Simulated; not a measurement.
# KF: Mn on a K site, part 2 of 3

What does a Mn on a K site cost in KF, and how do its neighbours move? It is set in a cell of 32 host atoms, in the charges +1, 0, -1.

DFT PBE, scalar-relativistic, plane waves, PAW. The steps go on from the part before.

### Step 10. Charge state +1


Contents of input.yaml:

```yaml
crystal:
  lattice:
    - [5.4206645416, -5.4206645416, -5.4206645416]
    - [-5.4206645416, -5.4206645416, 5.4206645416]
    - [-5.4206645416, 5.4206645416, -5.4206645416]
  atoms:
    - { symbol: Mn, position: [0.25, 0.75, 0.0], spin: 4.0 }
    - { symbol: K, position: [0.25, 0.99871447, 0.75128553] }
    - { symbol: K, position: [0.25, 0.25, 0.5] }
    - { symbol: K, position: [0.00128553, 0.75, 0.24871447] }
    - { symbol: K, position: [0.25, 0.50128553, 0.24871447] }
    - { symbol: K, position: [1.00128553, 0.99871447, 1.0] }
    - { symbol: K, position: [0.00128553, 0.2525710599, 0.75128553] }
    - { symbol: K, position: [0.75, 0.75, 0.5] }
    - { symbol: K, position: [0.00128553, 0.50128553, 0.5025710599] }
    - { symbol: K, position: [0.7474289401, 0.99871447, 0.24871447] }
    - { symbol: K, position: [0.75, 0.25, 0.0] }
    - { symbol: K, position: [0.49871447, 0.75, 0.75128553] }
    - { symbol: K, position: [0.7525710599, 0.50128553, 0.75128553] }
    - { symbol: K, position: [0.49871447, 0.99871447, 0.4974289401] }
    - { symbol: K, position: [0.49871447, 0.2474289401, 0.24871447] }
    - { symbol: K, position: [0.49871447, 0.50128553, 0.0] }
    - { symbol: F, position: [0.25, 0.5091286212, 0.7591286212] }
    - { symbol: F, position: [0.25, 0.75, 0.5] }
    - { symbol: F, position: [0.25, -0.0091286212, 0.2408713788] }
    - { symbol: F, position: [0.0091286212, 0.5091286212, 0.0] }
    - { symbol: F, position: [0.25, 0.25, 0.0] }
    - { symbol: F, position: [0.0091286212, 0.75, 0.7591286212] }
    - { symbol: F, position: [0.0, 0.0, 0.5] }
    - { symbol: F, position: [0.75, 0.5, 0.25] }
    - { symbol: F, position: [0.0, 0.25, 0.25] }
    - { symbol: F, position: [0.75, 0.75, 0.0] }
    - { symbol: F, position: [0.75, 0.0, 0.75] }
    - { symbol: F, position: [0.5, 0.5, 0.5] }
    - { symbol: F, position: [0.75, 0.25, 0.5] }
    - { symbol: F, position: [0.4908713788, 0.75, 0.2408713788] }
    - { symbol: F, position: [0.4908713788, -0.0091286212, 0.0] }
    - { symbol: F, position: [0.5, 0.25, 0.75] }
  host:
    lattice:
      - [0.0, 2.7103322708, 2.7103322708]
      - [2.7103322708, 0.0, 2.7103322708]
      - [2.7103322708, 2.7103322708, 0.0]
    atoms:
      - { symbol: K, position: [0.0, 0.0, 0.0] }
      - { symbol: F, position: [0.5, 0.5, 0.5] }
total_charge: 1
basis:
  ecutwfc: 420
  xc_grid: 2
kpoints:
  mp_grid: { grid: [2, 2, 2], shift: [0.5, 0.5, 0.5] }
hamiltonian:
  xc: pbe
scf:
  occupations: { method: gaussian, width: 0.01 }
output:
  forces: true
  stress: false
  eigenvalues: true
  populations: true
  charged_corrections:
    defect_position: [0.25, 0.75, 0.0]
    epsilon: [[6.5394, 0.0, 0.0], [0.0, 6.5394, 0.0], [0.0, 0.0, 6.5394]]
  write_density: true
  write_potential: true
  elf: true
  volumetric_format: npy
magnetization:
  spin_polarized: true
relax:
  adjacent_minimum: "off"
  f_tol: 0.025
  max_steps: 45
```

Command:

```bash
> dft run input.yaml --threads 4 --pin off --max-ram 6144MiB --backend cpu --events-out ev --progress --plain --runs-dir out
```

Output, shortened:

```text
Warning: RAYON_NUM_THREADS=4 ignored (pool sized by the plan → 4); use --threads N
[...]
Pseudopotentials: kind: paw
Pseudopotential: Mn, paw, valence charge 15, recommended cutoff 420 eV (normal), Mn.paw
Pseudopotential: K, paw, valence charge 9, recommended cutoff 420 eV (normal), K.paw
Pseudopotential: F, paw, valence charge 7, recommended cutoff 420 eV (normal), F.paw
Functional definition: PBE
[...]
Crystal: 32 atoms, lattice volume = 637.115 Å³
[...]
relax step   4: F+E_penalty+E_count = -39944.35109561 eV  Δ(F+E_penalty+E_count) = -2.079e-2 eV  max|allowed force component| = 1.204e-2 eV/Å  Δτ_max = 0.0266 Å  (8 SCF iters, accepted)
SCF converged after 8 iterations
Magnetization: 5.0000 μB (133.0000 up, 128.0000 down)
Absolute magnetization: 5.0232 μB (∫|ρ↑−ρ↓|, with the PAW one-centre terms)
Spin contamination: 0.0043 ħ² per cell (⟨S²⟩ above its minimum at these occupations)
[...]
Free energy (F): -39944.351096 eV
[...]
E sigma→0 (E₀):  -39944.351096 eV
Fermi energy:    5.780004 eV
[...]
```

### Step 11. The log goes on: Mn on a K site (a), charge +1, atoms relaxed at the host's cell

Output, continued:

```text
  E_deformation_potential = 12.177540  (in the stress; not in F)
  Σ components = -39944.351096   (vs F -39944.351096, Δ=0.00e0)
--- Forces (eV/Å), atoms counted from 1 ---
  atom   1  Mn    -0.00000000     0.00000000     0.00000000
  atom   2  K     -0.00000000     0.00914610    -0.00914610
  atom   3  K      0.00000000    -0.00000000    -0.00000000
  atom   4  K      0.00914610    -0.00914610     0.00000000
  atom   5  K     -0.00000000    -0.00914610     0.00914610
  atom   6  K      0.00914610     0.00000000    -0.00914610
  atom   7  K     -0.00914610    -0.00914610    -0.00000000
  atom   8  K      0.00000000     0.00000000     0.00000000
  atom   9  K     -0.00914610    -0.00000000    -0.00914610
  atom  10  K     -0.00000000     0.00914610     0.00914610
  atom  11  K      0.00000000     0.00000000     0.00000000
  atom  12  K     -0.00914610     0.00914610    -0.00000000
  atom  13  K     -0.00000000    -0.00914610    -0.00914610
  atom  14  K      0.00914610     0.00000000     0.00914610
  atom  15  K      0.00914610     0.00914610     0.00000000
  atom  16  K     -0.00914610    -0.00000000     0.00914610
  atom  17  F      0.01203799     0.00000000    -0.00000000
  atom  18  F     -0.00000000     0.00000000     0.00000000
  atom  19  F     -0.01203799     0.00000000     0.00000000
  atom  20  F     -0.00000000     0.01203799    -0.00000000
  atom  21  F     -0.00000000     0.00000000     0.00000000
  atom  22  F     -0.00000000     0.00000000     0.01203799
  atom  23  F     -0.00000000     0.00000000    -0.00000000
  atom  24  F      0.00000000    -0.00000000     0.00000000
  atom  25  F     -0.00000000    -0.00000000     0.00000000
  atom  26  F     -0.00000000    -0.00000000     0.00000000
  atom  27  F      0.00000000     0.00000000    -0.00000000
  atom  28  F     -0.00000000     0.00000000    -0.00000000
  atom  29  F     -0.00000000     0.00000000    -0.00000000
  atom  30  F     -0.00000000    -0.00000000    -0.01203799
  atom  31  F      0.00000000    -0.01203799    -0.00000000
  atom  32  F     -0.00000000    -0.00000000     0.00000000
  max |Σ_I F_I| component: 1.21e-17 eV/Å
--- Charged-cell corrections in eV (Makov–Payne, q = +1.000 e, ε = 6.539) ---
  F (periodic)     = -39944.351096  (uncorrected; the corrections below are reported, never added to it)
  E_corr1          = +0.369582  (monopole, q²α_M/2εL)
  F Makov-Payne    = -39943.981513  (F + E_corr1; no measured alignment; for a localised charge, not one spread in a band: unchecked)
  no potential alignment in this run, which stands beside a crystal: run the host's input off dft write-host-input, and read the two finished runs by dft place-levels (neither reads a slab, a wire or a sheet, whose cell leaves a vacuum)
--- Band table (eV) ---
[... 4 lines left out ...]
--- Relaxed structure (4 steps of the walk, 4 accepted, 0 SCFs on fresh bases) ---
  F+E_penalty+E_count = -39944.35109561 eV   max|allowed force component| = 1.204e-2 eV/Å
  atoms:
    - { symbol: Mn, position: [0.25000000000000006, 0.75, 0.0] }
    - { symbol: K, position: [0.25000000000000006, 0.9977757307399944, 0.7522242692600054] }
    - { symbol: K, position: [0.25, 0.25, 0.5] }
    - { symbol: K, position: [0.0022242692600054625, 0.75, 0.24777573073999437] }
    - { symbol: K, position: [0.24999999999999997, 0.5022242692600054, 0.2477757307399944] }
    - { symbol: K, position: [1.0022242692600056, 0.9977757307399946, 1.0] }
    - { symbol: K, position: [0.0022242692600056013, 0.25444853852001104, 0.7522242692600054] }
    - { symbol: K, position: [0.7499999999999999, 0.7499999999999999, 0.5] }
    - { symbol: K, position: [0.0022242692600055857, 0.5022242692600054, 0.504448538520011] }
    - { symbol: K, position: [0.7455514614799891, 0.9977757307399946, 0.24777573073999437] }
    - { symbol: K, position: [0.75, 0.25000000000000006, 0.0] }
    - { symbol: K, position: [0.49777573073999454, 0.75, 0.7522242692600054] }
    - { symbol: K, position: [0.754448538520011, 0.5022242692600054, 0.7522242692600054] }
    - { symbol: K, position: [0.4977757307399945, 0.9977757307399944, 0.49555146147998885] }
    - { symbol: K, position: [0.49777573073999454, 0.24555146147998896, 0.24777573073999443] }
    - { symbol: K, position: [0.4977757307399945, 0.5022242692600055, -4.336808689942018e-19] }
    - { symbol: F, position: [0.25000000000000006, 0.5457513459194188, 0.7957513459194188] }
    - { symbol: F, position: [0.25000000000000006, 0.7499999999999999, 0.49999999999999994] }
    - { symbol: F, position: [0.25000000000000006, -0.04575134591941883, 0.20424865408058124] }
    - { symbol: F, position: [0.04575134591941882, 0.545751345919419, 0.0] }
    - { symbol: F, position: [0.25, 0.25, 2.200140555796193e-19] }
    - { symbol: F, position: [0.0457513459194188, 0.7499999999999998, 0.7957513459194188] }
    - { symbol: F, position: [0.0, 0.0, 0.5] }
    - { symbol: F, position: [0.75, 0.5, 0.24999999999999997] }
    - { symbol: F, position: [2.0001277779964813e-20, 0.25, 0.25] }
    - { symbol: F, position: [0.7499999999999999, 0.7499999999999999, 2.200140555796193e-19] }
    - { symbol: F, position: [0.7499999999999999, -2.600166111395495e-19, 0.7499999999999999] }
    - { symbol: F, position: [0.5, 0.5, 0.5] }
    - { symbol: F, position: [0.7499999999999999, 0.25000000000000006, 0.49999999999999994] }
    - { symbol: F, position: [0.45424865408058107, 0.75, 0.20424865408058124] }
    - { symbol: F, position: [0.45424865408058107, -0.04575134591941882, 0.0] }
    - { symbol: F, position: [0.5, 0.24999999999999994, 0.75] }
--- Löwdin populations: 32 sites ---
  site symbol       q [e]    m [muB]
     0     Mn     13.6079     4.7419
     1      K      8.1405     0.0004
     2      K      8.1296     0.0022
     3      K      8.1405     0.0004
     4      K      8.1405     0.0004
     5      K      8.1405     0.0004
     6      K      8.1405     0.0004
     7      K      8.1296     0.0022
     8      K      8.1405     0.0004
     9      K      8.1405     0.0004
    10      K      8.1296     0.0022
    11      K      8.1405     0.0004
    12      K      8.1405     0.0004
    13      K      8.1405     0.0004
    14      K      8.1405     0.0004
    15      K      8.1405     0.0004
    16      F      7.7270     0.0381
    17      F      7.7767     0.0000
    18      F      7.7270     0.0381
    19      F      7.7270     0.0381
    20      F      7.7767     0.0000
    21      F      7.7270     0.0381
    22      F      7.7767     0.0001
    23      F      7.7767     0.0001
    24      F      7.7767     0.0001
    25      F      7.7767     0.0000
    26      F      7.7767     0.0001
    27      F      7.7767     0.0001
    28      F      7.7767     0.0000
    29      F      7.7270     0.0381
    30      F      7.7270     0.0381
    31      F      7.7767     0.0001
  spilling = 0.004553 (of n_electrons = 261.000000)
```

It took 63 s on 4 threads of Arm Neoverse V1, shared host; peak memory 2.1 GiB.

Step by step:

```tsv
step	energy from step 1 (eV/cell)	largest force component (eV/Å)
1	0.0000	1.3194
2	-1.3242	0.8034
3	-1.8751	0.0858
4	-1.8959	0.0120
```

Step 1 is the start.

The largest move, 0.40 Å, is shared by several atoms, F17 among them.

Total moment 5.00 μB. The largest moments inside atomic spheres (μB): Mn1 (4.27).

The maps below use the cell's axes, with the origin moved to put the defect at the centre.

Density in a lattice plane of the grid's cell (edges 9.39 and 9.39 Å, at 0.495 of the third edge), which holds Mn and K and F.

Ten even steps from ' ' (0.01 e/Å³) to '@' (23.56 e/Å³):
```
..                      ..                    ..
                                                
                                                
            ....                                
          ......                  --::          
          ....                  ::==::          
                                                
                                                
::::                  ..====                    
++::                  ==@@++                  ::
..                    ..::                      
                                                
              ::::                              
            ..++--                  ....        
              ..                  ......        
                                  ....          
                                                
                                                
....                    ::::                    
....                  ::++::                  ..
```
Columns run along the first of these edges and rows up along the second, over one cell in 24 and 20 even steps from the bottom left corner. Atoms in the plane (fractional): Mn at (0.51, 0.51), K at (0.26, 0.76), K at (0.01, 0.01), K at (0.75, 0.26), F at (0.51, 0.01), F at (0.30, 0.31), F at (0.01, 0.51), F at (0.71, 0.71).

ELF in the same plane.

Ten even steps from '0' (0.00) to '9' (0.87):
```
996000000379985100000599
840000231026630000000168
000006998300000002430001
000079999700000268874000
000499689500001698885100
000399996000003886883000
231047740000001689840000
886100000001231144200015
888500000015884100000169
588400000038983000000488
985100011126641000000279
640000477411100000231026
100005888830000016998201
000038958840000179999600
000047998610000499699500
000015764100000499996000
243000110000221047730000
999500000015786200000016
999710000168888510000179
699500000488588400000599
```
Columns run along the first of these edges and rows up along the second, over one cell in 24 and 20 even steps from the bottom left corner. Atoms in the plane (fractional): Mn at (0.51, 0.51), K at (0.26, 0.76), K at (0.01, 0.01), K at (0.75, 0.26), F at (0.51, 0.01), F at (0.30, 0.31), F at (0.01, 0.51), F at (0.71, 0.71).

Both are smooth fields of the valence electrons: close to the nuclei they are not physical.

Spin density (up less down) in a lattice plane of the grid's cell (edges 9.39 and 9.39 Å, at 0.495 of the third edge), which holds Mn and K and F.

Values in e/Å³, 12 rows by 12 columns:
```
0.00 0.00 0.00 0.00 0.00 0.00 0.00 0.00 0.00 0.00 0.00 0.00
0.00 0.00 0.00 0.00 0.00 0.00 0.00 0.00 0.00 0.00 0.00 0.00
0.00 0.00 0.00 0.00 0.00 0.00 0.00 0.00 0.01 0.02 0.00 0.00
0.00 0.00 0.00 0.00 0.00 0.00 0.02 0.02 0.02 0.01 0.00 0.00
0.00 0.00 0.00 0.00 0.00 0.06 0.82 0.41 0.01 0.00 0.00 0.00
0.00 0.00 0.00 0.00 0.01 0.46 7.76 0.56 0.01 0.00 0.00 0.00
0.00 0.00 0.00 0.00 0.00 0.15 0.34 0.04 0.00 0.00 0.00 0.00
0.00 0.00 0.00 0.01 0.07 0.00 0.01 0.00 0.00 0.00 0.00 0.00
0.00 0.00 0.00 0.01 0.00 0.00 0.00 0.00 0.00 0.00 0.00 0.00
0.00 0.00 0.00 0.00 0.00 0.00 0.00 0.00 0.00 0.00 0.00 0.00
0.00 0.00 0.00 0.00 0.00 0.00 0.00 0.00 0.00 0.00 0.00 0.00
0.00 0.00 0.00 0.00 0.00 0.00 0.00 0.00 0.00 0.00 0.00 0.00
```
Columns run along the first of these edges and rows up along the second, over one cell in 12 and 12 even steps from the bottom left corner. Atoms in the plane (fractional): Mn at (0.51, 0.51), K at (0.26, 0.76), K at (0.01, 0.01), K at (0.75, 0.26), F at (0.51, 0.01), F at (0.30, 0.31), F at (0.01, 0.51), F at (0.71, 0.71).

The highest ELF values outside the cores: 0.82 in the shell around F, 0.6 Å from F.

### Step 12. Charge +1 again, with another moment

From the relaxed positions the run starts again with a total moment of 1 μB; the lower of the two states is kept.

Contents of input.yaml:

```yaml
crystal:
  lattice:
    - [5.4206645416, -5.4206645416, -5.4206645416]
    - [-5.4206645416, -5.4206645416, 5.4206645416]
    - [-5.4206645416, 5.4206645416, -5.4206645416]
  atoms:
    - { symbol: Mn, position: [0.25, 0.75, 0.0], spin: 1.0 }
    - { symbol: K, position: [0.25, 0.9977757307, 0.7522242693] }
    - { symbol: K, position: [0.25, 0.25, 0.5] }
    - { symbol: K, position: [0.0022242693, 0.75, 0.2477757307] }
    - { symbol: K, position: [0.25, 0.5022242693, 0.2477757307] }
    - { symbol: K, position: [1.0022242693, 0.9977757307, 1.0] }
    - { symbol: K, position: [0.0022242693, 0.2544485385, 0.7522242693] }
    - { symbol: K, position: [0.75, 0.75, 0.5] }
    - { symbol: K, position: [0.0022242693, 0.5022242693, 0.5044485385] }
    - { symbol: K, position: [0.7455514615, 0.9977757307, 0.2477757307] }
    - { symbol: K, position: [0.75, 0.25, 0.0] }
    - { symbol: K, position: [0.4977757307, 0.75, 0.7522242693] }
    - { symbol: K, position: [0.7544485385, 0.5022242693, 0.7522242693] }
    - { symbol: K, position: [0.4977757307, 0.9977757307, 0.4955514615] }
    - { symbol: K, position: [0.4977757307, 0.2455514615, 0.2477757307] }
    - { symbol: K, position: [0.4977757307, 0.5022242693, 0.0] }
    - { symbol: F, position: [0.25, 0.5457513459, 0.7957513459] }
    - { symbol: F, position: [0.25, 0.75, 0.5] }
    - { symbol: F, position: [0.25, -0.0457513459, 0.2042486541] }
    - { symbol: F, position: [0.0457513459, 0.5457513459, 0.0] }
    - { symbol: F, position: [0.25, 0.25, 0.0] }
    - { symbol: F, position: [0.0457513459, 0.75, 0.7957513459] }
    - { symbol: F, position: [0.0, 0.0, 0.5] }
    - { symbol: F, position: [0.75, 0.5, 0.25] }
    - { symbol: F, position: [0.0, 0.25, 0.25] }
    - { symbol: F, position: [0.75, 0.75, 0.0] }
    - { symbol: F, position: [0.75, 0.0, 0.75] }
    - { symbol: F, position: [0.5, 0.5, 0.5] }
    - { symbol: F, position: [0.75, 0.25, 0.5] }
    - { symbol: F, position: [0.4542486541, 0.75, 0.2042486541] }
    - { symbol: F, position: [0.4542486541, -0.0457513459, 0.0] }
    - { symbol: F, position: [0.5, 0.25, 0.75] }
  host:
    lattice:
      - [0.0, 2.7103322708, 2.7103322708]
      - [2.7103322708, 0.0, 2.7103322708]
      - [2.7103322708, 2.7103322708, 0.0]
    atoms:
      - { symbol: K, position: [0.0, 0.0, 0.0] }
      - { symbol: F, position: [0.5, 0.5, 0.5] }
total_charge: 1
basis:
  ecutwfc: 420
  xc_grid: 2
kpoints:
  mp_grid: { grid: [2, 2, 2], shift: [0.5, 0.5, 0.5] }
hamiltonian:
  xc: pbe
scf:
  occupations: { method: gaussian, width: 0.01 }
output:
  forces: true
  stress: false
  eigenvalues: true
  populations: true
  charged_corrections:
    defect_position: [0.25, 0.75, 0.0]
    epsilon: [[6.5394, 0.0, 0.0], [0.0, 6.5394, 0.0], [0.0, 0.0, 6.5394]]
magnetization:
  spin_polarized: true
relax:
  adjacent_minimum: "off"
  f_tol: 0.025
  max_steps: 45
```

Command:

```bash
> dft run input.yaml --threads 4 --pin off --max-ram 6144MiB --backend cpu --events-out ev --progress --plain --runs-dir out
```

Output, shortened:

```text
Warning: RAYON_NUM_THREADS=4 ignored (pool sized by the plan → 4); use --threads N
[...]
[... 5 set-up lines as earlier in the session ...]
[...]
Crystal: 32 atoms, lattice volume = 637.115 Å³
[...]
Fermi energy:    5.779907 eV
[...]
--- Forces (eV/Å), atoms counted from 1 ---
  atom   1  Mn    -0.00000000    -0.00000000    -0.00000000
  atom   2  K     -0.00000000     0.00913201    -0.00913201
  atom   3  K      0.00000000     0.00000000    -0.00000000
  atom   4  K      0.00913201    -0.00913201    -0.00000000
  atom   5  K     -0.00000000    -0.00913201     0.00913201
  atom   6  K      0.00913201     0.00000000    -0.00913201
  atom   7  K     -0.00913201    -0.00913201     0.00000000
  atom   8  K      0.00000000     0.00000000     0.00000000
[...]
```

### Step 13. The log goes on: Mn on a K site (a), charge +1, atoms relaxed at the host's cell, started again with a moment of 1 muB

Output, continued, shortened:

```text
--- Charged-cell corrections in eV (Makov–Payne, q = +1.000 e, ε = 6.539) ---
  F (periodic)     = -39944.351096  (uncorrected; the corrections below are reported, never added to it)
[...]
  F Makov-Payne    = -39943.981513  (F + E_corr1; no measured alignment; for a localised charge, not one spread in a band: unchecked)
[...]
    19      F      7.7270     0.0381
    20      F      7.7767     0.0000
    21      F      7.7270     0.0381
    22      F      7.7767     0.0001
    23      F      7.7767     0.0001
    24      F      7.7767     0.0001
    25      F      7.7767     0.0000
    26      F      7.7767     0.0001
    27      F      7.7767     0.0001
    28      F      7.7767     0.0000
    29      F      7.7270     0.0381
    30      F      7.7270     0.0381
    31      F      7.7767     0.0001
  spilling = 0.004553 (of n_electrons = 261.000000)
```

Run time: 35 s. Hardware: 4 threads of Arm Neoverse V1, shared host; peak memory 2 GiB.

Step by step:

```tsv
step	energy from step 1 (eV/cell)	largest force component (eV/Å)
1	0.0000	0.0121
2	0.0000	0.0121
```

Step 1 is the start. Step 2 solves the same geometry again.

The cell's moment is 5.00 μB; within the atoms' spheres the largest parts sit on Mn1 (4.27).

Both starts end within 3 meV of each other, with 5.00 and 5.00 μB.

(Continued in part 3 of 3.)
